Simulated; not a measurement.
# La3In: response to strain

Aim: deform La3In (equal xx and yy strain of -2 %) and compute stress, forces and field gradients with LAPW, PAW and all-electron datasets made for the crystal.

Method: DFT PBEsol, scalar-relativistic.

**1. The starting structure**

The structure is cubic, space group Pm-3m (No. 221). Conventional cell: a = 5.085 Å, b = 5.085 Å, c = 5.085 Å, α = 90.00°, β = 90.00°, γ = 90.00°. La (site symmetry 4/mmm) has 8 La at 3.60 Å and 4 In at 3.60 Å in its first shell of neighbours. Around In (site symmetry m-3m) lie 12 La at 3.60 Å.

As a file:

```
La In
1.0
     5.08540    0.00000    0.00000
     0.00000    5.08540    0.00000
     0.00000    0.00000    5.08540
La In
3 1
Cartesian
  0.0000 2.5427 2.5427
  2.5427 0.0000 2.5427
  2.5427 2.5427 0.0000
  0.0000 0.0000 0.0000
```

Atoms are numbered in the order of the input: La1, La2, La3, In4.

**2. The deformed structure**

Space group Pm-3m before, P4/mmm after.

**3. Full-potential LAPW**

The input, input.yaml:

```yaml
crystal:
  lattice:
    - [4.983692, 0.0, 0.0]
    - [0.0, 4.983692, 0.0]
    - [0.0, 0.0, 5.0854]
  atoms:
    - { symbol: La, position: [0.0, 0.5, 0.5] }
    - { symbol: La, position: [0.5, 0.0, 0.5] }
    - { symbol: La, position: [0.5, 0.5, 0.0] }
    - { symbol: In, position: [0.0, 0.0, 0.0] }
kpoints:
  mp_grid: { grid: [7, 7, 7] }
  band_path:
    path:
      - [0.0, 0.0, 0.0]
      - [0.0, 0.5, 0.0]
      - [0.5, 0.5, 0.0]
      - [0.0, 0.0, 0.0]
      - [0.0, 0.0, 0.5]
      - [0.0, 0.5, 0.5]
      - [0.5, 0.5, 0.5]
      - [0.0, 0.0, 0.5]
      - [0.0, 0.5, 0.0]
    npoints: 5
scf:
  occupations: { method: fermi_dirac, width: 0.05 }
hamiltonian:
  xc: pbesol
  pseudopotentials: { kind: all_electron, lapw: { basis_error: 0.001 } }
output:
  forces: true
  stress: true
  eigenvalues: true
```

Run with:

```bash
dft run input.yaml --threads 1 --pin off --max-ram 4096MiB --backend cpu --events-out ev --progress --plain --runs-dir out
```

What it wrote (excerpt; [...] marks lines left out):

```text
LAPW: plane waves up to 6.046 Å⁻¹, error target 1.0e-3 eV per atom; small_component_spin mean_spin; In in spheres of 1.791 Å, 21 of its electrons in bands, Dirac shells []; La in spheres of 1.733 Å, 27 of its electrons in bands, Dirac shells []
[...]
Pseudopotentials: kind: all_electron
Pseudopotential: La, LAPW, valence charge 27, Koelling and Harmon's equation, gaussian nucleus
Pseudopotential: In, LAPW, valence charge 21, Koelling and Harmon's equation, gaussian nucleus
Functional definition: PBEsol
[...]
Crystal: 4 atoms, lattice volume = 126.307 Å³
Basis set: ecut = 139.2556242775987 eV, 461 PW (Γ), exchange–correlation at level 2
Bands: 62, of which v1, the nominal top of the filled ones, is band 51 counted from 1 (50 counted from 0)
Symmetry: 16 space group operations
Space group: P4/mmm (ITA 123), of the structure as read, at distance tolerance 5.0e-5 Å
k-points: 40 of 343
[...]
SCF iter   1: F=—  HF=-853033.401899 eV  |F-HF|=—  |Δ(HF+E_count)|=         —  Δρ=9.90e-3  dr2=5.65e-1  ethr=5.53e-4  ⟨swp⟩=3.0  Hψ=16367  notcnv=0
[...]
the basis was enlarged: its passes take 140.1 KiB over the memory plan, 1 of 1 planned eigensolver slots
[...]
SCF iter  11: F=-853033.106118 eV  HF=-853033.106118 eV  |F-HF|=4.03e-8  |Δ(HF+E_count)|=   7.94e-8  Δρ=2.88e-6  dr2=1.46e-8  ethr=9.00e-10  ⟨swp⟩=3.0  Hψ=8263  notcnv=0
[...]
NSCF: frozen V_eff on 41 k-points
SCF converged after 11 iterations
Free energy (F): -853033.106118 eV
[...]
E sigma→0 (E₀):  -853033.082411 eV
Entropy (-TS):   -0.047414 eV (-11.853 meV/atom)
Fermi energy:    15.061461 eV
[...]
--- Forces (eV/Å), atoms counted from 1 ---
  atom   1  La     0.00000000     0.00000000     0.00000000
  atom   2  La    -0.00000000     0.00000000     0.00000000
  atom   3  La     0.00000000     0.00000000     0.00000000
  atom   4  In    -0.00000000    -0.00000000     0.00000000
[...]
--- Stress (GPa, compression-positive) ---
       -0.987660       0.000000       0.000000
        0.000000      -0.987660       0.000000
        0.000000       0.000000      -1.571767
  P = ⅓ Tr σ = -1.1824 GPa (-11.824 kbar)
--- Band table (eV; the first three rows and the last of 40) ---
[...]
```

Wall time 23 s (1 thread of AMD EPYC 9R45 (Zen 5), shared host); peak memory 0.57 GiB.

Result: pressure -1.18 GPa; no gap.

**4. PAW on the default files**

The input, input.yaml:

```yaml
crystal:
  lattice:
    - [4.983692, 0.0, 0.0]
    - [0.0, 4.983692, 0.0]
    - [0.0, 0.0, 5.0854]
  atoms:
    - { symbol: La, position: [0.0, 0.5, 0.5] }
    - { symbol: La, position: [0.5, 0.0, 0.5] }
    - { symbol: La, position: [0.5, 0.5, 0.0] }
    - { symbol: In, position: [0.0, 0.0, 0.0] }
kpoints:
  mp_grid: { grid: [7, 7, 7] }
scf:
  occupations: { method: fermi_dirac, width: 0.05 }
hamiltonian:
  xc: pbesol
  pseudopotentials: { kind: paw }
output:
  forces: true
  stress: true
  eigenvalues: true
  efg: { contact_densities: true }
```

Run with:

```bash
dft run input.yaml --threads 1 --pin off --max-ram 4096MiB --backend cpu --events-out ev --progress --plain --runs-dir out
```

What it wrote (excerpt; [...] marks lines left out):

```text
In, La: output.efg is read without spin–orbit coupling, which moves field gradients at and beside such atoms by some per cent and up to a factor of two; PAW files take it under magnetization.noncollinear and magnetization.spin_orbit
[...]
Pseudopotentials: kind: paw
Pseudopotential: La, paw, valence charge 11, recommended cutoff 420 eV (normal)
Pseudopotential: In, paw, valence charge 13, recommended cutoff 420 eV (normal)
[... 1 set-up line as earlier in the session ...]
[...]
Crystal: 4 atoms, lattice volume = 126.307 Å³
Basis set: ecut = 420 eV, 2501 PW (Γ), exchange–correlation on 72×72×72 points (8 copies of the dense FFT grid, shifted against one another)
Bands: 28, of which v1, the nominal top of the filled ones, is band 23 counted from 1 (22 counted from 0)
[... 2 set-up lines as earlier in the session ...]
k-points: 40 of 343
[...]
--- Stress (GPa, compression-positive) ---
       -1.020281       0.000000       0.000000
        0.000000      -1.020281       0.000000
        0.000000       0.000000      -1.605050
  P = ⅓ Tr σ = -1.2152 GPa (-12.152 kbar)
--- PAW observables at the nuclei: V_zz in 10²¹ V/m², potentials from the cell's mean, atoms counted from 1 ---
  atom   1  La V_zz =   +13.356877   η = 0.0727   by run symmetry: allowed
            electrostatic potential = -9877.361544 V   contact ρ = 2244056.926162 e/Å³
  atom   2  La V_zz =   +13.356877   η = 0.0727   by run symmetry: allowed
            electrostatic potential = -9877.361544 V   contact ρ = 2244056.926162 e/Å³
  atom   3  La V_zz =   +15.305799   η = 0.0000   by run symmetry: allowed
            electrostatic potential = -9877.359302 V   contact ρ = 2244057.308650 e/Å³
  atom   4  In V_zz =    +0.726007   η = 0.0000   by run symmetry: allowed
            electrostatic potential = -7942.487138 V   contact ρ = 1131381.041710 e/Å³
--- Band table (eV; the first three rows and the last of 40) ---
[...]
```

Run time: 5 s. Hardware: 1 thread of AMD EPYC 9R45 (Zen 5), shared host; peak memory 0.58 GiB.

Result: pressure -1.22 GPa; no gap; Vzz La1 13.36 (η = 0.07), La3 15.31 (η = 0.00), In4 0.73 (η = 0.00) (10²¹ V/m²).

**5. Datasets made for this crystal**

input.yaml, as its differences from that of step 4:

```diff
@@ -16,3 +16,3 @@
   xc: pbesol
-  pseudopotentials: { kind: paw }
+  pseudopotentials: { kind: all_electron, datasets: crystal }
 output:
```

Run with:

```bash
dft run input.yaml --threads 1 --pin off --max-ram 4096MiB --backend cpu --events-out ev --progress --plain --runs-dir out
```

What it wrote (excerpt; [...] marks lines left out):

```text
[...]
band count auto-derived: 61 (N_el = 46.0; filled up to band 23; 28 by the electrons, moments and atoms)
In, La: output.efg is read without spin–orbit coupling, which moves field gradients at and beside such atoms by some per cent and up to a factor of two; PAW files take it under magnetization.noncollinear and magnetization.spin_orbit
[...]
[... 1 set-up line as earlier in the session ...]
Pseudopotential: La, paw, valence charge 11, recommended cutoff 260 eV (normal), Koelling and Harmon's equation, gaussian nucleus
Pseudopotential: In, paw, valence charge 13, recommended cutoff 260 eV (normal), Koelling and Harmon's equation, gaussian nucleus
[... 1 set-up line as earlier in the session ...]
[...]
Crystal: 4 atoms, lattice volume = 126.307 Å³
Basis set: ecut = 260 eV, 1221 PW (Γ), exchange–correlation on 54×54×54 points (8 copies of the dense FFT grid, shifted against one another)
[...]
--- Stress (GPa, compression-positive) ---
       -0.987945       0.000000       0.000000
        0.000000      -0.987945       0.000000
        0.000000       0.000000      -1.571960
  P = ⅓ Tr σ = -1.1826 GPa (-11.826 kbar)
--- PAW observables at the nuclei: V_zz in 10²¹ V/m², potentials from the cell's mean, atoms counted from 1 ---
  atom   1  La V_zz =   +13.382720   η = 0.0729   by run symmetry: allowed
            electrostatic potential = -9875.242390 V   contact ρ = 2243605.449662 e/Å³
  atom   2  La V_zz =   +13.382720   η = 0.0729   by run symmetry: allowed
            electrostatic potential = -9875.242392 V   contact ρ = 2243605.449731 e/Å³
  atom   3  La V_zz =   +15.355940   η = 0.0000   by run symmetry: allowed
            electrostatic potential = -9875.246976 V   contact ρ = 2243605.820791 e/Å³
  atom   4  In V_zz =    +0.730523   η = 0.0000   by run symmetry: allowed
            electrostatic potential = -7940.625472 V   contact ρ = 1131311.143656 e/Å³
--- Band table (eV; the first three rows and the last of 40) ---
[...]
```

Run time: 16 s. Hardware: 1 thread of AMD EPYC 9R45 (Zen 5), shared host; peak memory 0.94 GiB.

This run gives: pressure -1.18 GPa; no gap; Vzz La1 13.38 (η = 0.07), La3 15.36 (η = 0.00), In4 0.73 (η = 0.00) (10²¹ V/m²).

**6. Stress and forces compared**

Stress (GPa, compression positive):

```tsv
method	xx	yy	zz	yz	xz	xy
LAPW	-0.99	-0.99	-1.57	0.00	0.00	0.00
PAW	-1.02	-1.02	-1.61	0.00	0.00	0.00
crystal datasets	-0.99	-0.99	-1.57	0.00	0.00	0.00
```

| method | pressure (GPa) | Vzz La1 (10²¹ V/m²) | Vzz La3 (10²¹ V/m²) | Vzz In4 (10²¹ V/m²) | SCF cycles, by the record's count |
| --- | --- | --- | --- | --- | --- |
| LAPW | -1.18 | – | – | – | 11 |
| PAW | -1.22 | 13.36 | 15.31 | 0.73 | 6 |
| crystal datasets | -1.18 | 13.38 | 15.36 | 0.73 | 9 |

**7. What came out**

| quantity | value |
| --- | --- |
| pressure | LAPW -1.18, PAW -1.22, crystal datasets -1.18 GPa |
| largest shear or deviatoric stress (LAPW) | 0.39 GPa |

The largest part of the stress beyond the pressure is 0.39 GPa in size, in the zz component; the atoms are carried along and not relaxed. No run of the undeformed cell stands beside it, so pressure and stress hold what the given cell had before the change, as far as its symmetry allows. PAW: stress within 0.04 GPa of LAPW. Crystal datasets: stress within 0.01 GPa of LAPW. Spin-orbit coupling is left out, though the cell holds La; in elements this heavy it can shift bands and gaps by tenths of an eV.
